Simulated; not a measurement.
Molecular dynamics of Li7Nb8O24

Input file:

```yaml
crystal:
  lattice:
    - [-5.395596, -3.115149, 4.70849]
    - [5.395596, -3.115149, 4.70849]
    - [0.0, 6.230298, 4.70849]
  atoms:
    - { symbol: Li, position: [0.18753341, 0.25321442, 0.25018297] }
    - { symbol: Li, position: [0.71162901, 0.76236925, 0.79618322] }
    - { symbol: Nb, position: [-0.03613465, -0.00676613, 0.00112311] }
    - { symbol: Nb, position: [0.51701574, 0.49277624, 0.50841755] }
    - { symbol: O, position: [0.56885177, 0.49712037, 0.22435664] }
    - { symbol: O, position: [0.22142069, 0.52439088, 0.44128946] }
    - { symbol: O, position: [0.44386765, 0.25317316, 0.50973471] }
    - { symbol: O, position: [0.47125052, 0.54478555, 0.73083182] }
    - { symbol: O, position: [0.75782171, 0.44704817, 0.49777345] }
    - { symbol: O, position: [0.50238914, 0.75841374, 0.43539594] }
    - { symbol: Li, position: [0.75862761, 0.76892582, 0.3345163] }
    - { symbol: Li, position: [0.19022207, 0.13329943, 0.77363906] }
    - { symbol: Nb, position: [0.49662256, 0.45756878, 0.0059748] }
    - { symbol: Nb, position: [-0.00760474, -0.00737091, 0.49459392] }
    - { symbol: O, position: [0.06803836, 0.91864047, 0.2828554] }
    - { symbol: O, position: [0.75791646, 0.00743846, 0.45930414] }
    - { symbol: O, position: [0.93420097, 0.7253618, 0.59717288] }
    - { symbol: O, position: [0.97446396, 0.02606743, 0.75677875] }
    - { symbol: O, position: [0.26491472, 0.95893182, 0.60099633] }
    - { symbol: O, position: [0.03500299, 0.23304047, 0.45022336] }
    - { symbol: Li, position: [0.18225845, 0.68754479, 0.22876968] }
    - { symbol: Nb, position: [0.47584204, 0.00255377, 0.50999397] }
    - { symbol: Nb, position: [-0.01536339, 0.51395057, 0.00446744] }
    - { symbol: O, position: [0.0678849, 0.42165353, 0.77271532] }
    - { symbol: O, position: [0.76685749, 0.53787248, 0.90939256] }
    - { symbol: O, position: [0.98698293, 0.21708986, 0.06414433] }
    - { symbol: O, position: [0.9658204, 0.5204743, 0.23903104] }
    - { symbol: O, position: [0.26424963, 0.43494907, 0.05244325] }
    - { symbol: O, position: [0.08083441, 0.73437436, 0.97772363] }
    - { symbol: Li, position: [0.25519711, 0.78234187, 0.79851648] }
    - { symbol: Li, position: [0.81063749, 0.26640365, 0.3064788] }
    - { symbol: Nb, position: [0.00901371, 0.50250315, 0.55549993] }
    - { symbol: Nb, position: [0.48463256, -0.02108263, 0.01214883] }
    - { symbol: O, position: [0.56616038, 0.96466367, 0.73814792] }
    - { symbol: O, position: [0.26118486, 0.02920218, 0.97712519] }
    - { symbol: O, position: [0.48365438, 0.73454904, -0.00469751] }
    - { symbol: O, position: [0.45316837, 0.0360376, 0.24868329] }
    - { symbol: O, position: [0.75621806, 0.901958, 0.06997055] }
    - { symbol: O, position: [0.58231458, 0.22169216, 0.97445718] }
basis:
  ecutwfc: 420.0
kpoints:
  mp_grid: { grid: [1, 1, 1] }
hamiltonian:
  xc: pbe
  dispersion: d3bj
scf:
  occupations: { method: fermi_dirac, width: 0.05 }
  lower_state_search: "off"
md:
  timestep: 1
  n_steps: 400
  ensemble: nvt_nose_hoover
  temperature: 650.0
  initial_velocities: maxwell_boltzmann
  seed: 917977
  nose_hoover: { tau: 100.0, chain_length: 5 }
```

Launched with:

```bash
$ dft run input.yaml --threads 2 --pin off --max-ram 5120MiB --backend cpu --events-out ev --progress --plain --runs-dir out
```

It goes on from the last frame of an earlier run, with new velocities.

Output, in part (step lines):

```
md step     0: t =     0.00 fs  T =   650.0 K  F+E_penalty+E_count = -51511.84154208 eV  E_kin = 3.192722 eV  conserved = -51508.64882011 eV  (27 SCF iters)
md step     1: t =     1.00 fs  T =   645.7 K  F+E_penalty+E_count = -51511.82023528 eV  E_kin = 3.171695 eV  conserved = -51508.64854055 eV  (16 SCF iters)
md step     2: t =     2.00 fs  T =   637.2 K  F+E_penalty+E_count = -51511.77806782 eV  E_kin = 3.129871 eV  conserved = -51508.64820241 eV  (16 SCF iters)
md step     3: t =     3.00 fs  T =   625.5 K  F+E_penalty+E_count = -51511.72006662 eV  E_kin = 3.072247 eV  conserved = -51508.64784252 eV  (16 SCF iters)
md step     4: t =     4.00 fs  T =   611.6 K  F+E_penalty+E_count = -51511.65166011 eV  E_kin = 3.004229 eV  conserved = -51508.64749448 eV  (17 SCF iters)
md step     5: t =     5.00 fs  T =   596.7 K  F+E_penalty+E_count = -51511.57815827 eV  E_kin = 2.931111 eV  conserved = -51508.64718593 eV  (6 SCF iters)
md step     6: t =     6.00 fs  T =   581.8 K  F+E_penalty+E_count = -51511.50431972 eV  E_kin = 2.857643 eV  conserved = -51508.64693506 eV  (6 SCF iters)
md step     7: t =     7.00 fs  T =   567.5 K  F+E_penalty+E_count = -51511.43403043 eV  E_kin = 2.787712 eV  conserved = -51508.64675330 eV  (5 SCF iters)
[... lines left out ...]
```

The steps, from the saved trajectory:

| time (fs) | T (K) | potential energy less start (eV) | conserved less start (meV/atom) |
| --- | --- | --- | --- |
| 0.0 | 650 | 0.000 | 0.00 |
| 13.0 | 515 | 0.670 | 0.05 |
| 26.0 | 515 | 0.686 | 0.04 |
| 39.0 | 560 | 0.504 | 0.02 |
| 52.0 | 509 | 0.810 | 0.06 |
| 65.0 | 513 | 0.866 | 0.06 |
| 78.0 | 647 | 0.306 | 0.02 |
| 91.0 | 610 | 0.611 | 0.05 |
| 104.0 | 596 | 0.806 | 0.05 |
| 117.0 | 640 | 0.715 | 0.06 |
| 130.0 | 700 | 0.556 | 0.07 |
| 143.0 | 731 | 0.521 | 0.05 |
| 156.0 | 653 | 0.990 | 0.07 |
| 169.0 | 660 | 1.015 | 0.06 |
| 182.0 | 730 | 0.719 | 0.07 |
| 195.0 | 861 | 0.101 | 0.05 |
| 208.0 | 807 | 0.349 | 0.06 |
| 221.0 | 671 | 0.986 | 0.09 |
| 234.0 | 737 | 0.622 | 0.04 |
| 247.0 | 791 | 0.314 | 0.03 |
| 260.0 | 732 | 0.547 | 0.07 |
| 273.0 | 695 | 0.666 | 0.05 |
| 286.0 | 670 | 0.728 | 0.05 |
| 299.0 | 691 | 0.562 | 0.07 |
| 312.0 | 747 | 0.219 | 0.02 |
| 325.0 | 562 | 1.061 | 0.07 |
| 338.0 | 692 | 0.370 | 0.02 |
| 351.0 | 740 | 0.072 | 0.04 |
| 364.0 | 758 | -0.097 | 0.04 |
| 377.0 | 583 | 0.678 | 0.05 |
| 390.0 | 601 | 0.528 | 0.02 |

The run went to its last step. The conserved energy stayed within 0.09 meV per atom of its start (net change 0.041 meV per atom), so the integration is sound. A run of 0.4 ps of so small a system gives no equilibrium averages. Limits of this set-up: coarse k mesh, odd electron count without spin.

Mean squared displacements from the first frame to the last, about the centre of mass: Li 0.59 Å², Nb 0.07 Å², O 0.20 Å².

Last frame:

```xyz
39
Lattice="-5.3956 -3.1151 4.7085 5.3956 -3.1151 4.7085 0.0000 6.2303 4.7085" Properties=species:S:1:pos:R:3
Li 0.140 0.017 3.450
Li 0.269 0.178 9.902
Nb 0.119 0.229 -0.095
Nb 0.133 0.285 7.046
O -1.126 -1.784 5.969
O 1.275 0.432 5.586
O -1.502 1.164 5.969
O 0.282 1.636 8.210
O -1.617 -0.401 8.171
O 0.814 -1.054 8.339
Li -0.186 -2.859 8.776
Li 0.265 3.857 6.484
Nb -0.212 -2.897 4.880
Nb 0.080 3.178 2.374
O 4.657 -1.648 5.715
O -4.118 0.336 5.659
O -1.307 -2.083 10.262
O -5.453 1.588 8.072
O 3.812 -0.614 8.137
O 1.097 1.882 3.300
Li 2.574 -1.072 5.066
Nb -2.749 1.669 4.653
Nb 2.867 -1.479 2.192
O 1.810 3.084 5.815
O -1.045 1.688 10.488
O -4.063 -3.726 5.812
O -2.385 -3.274 8.174
O 0.497 -1.829 3.476
O 3.569 3.522 8.148
Li 3.450 1.528 8.671
Li -2.589 -0.711 6.369
Nb 2.740 1.871 4.795
Nb -2.517 -1.559 2.466
O 1.991 0.072 10.409
O -1.178 4.788 5.847
O 1.449 -3.333 5.705
O -2.567 -0.153 3.597
O 0.918 -4.857 8.034
O -1.723 3.239 8.167
```

The run took 9.1 min on 2 threads of Intel(R) Xeon(R) 6975P-C (Granite Rapids) (shared host), peak memory 0.69 GiB.
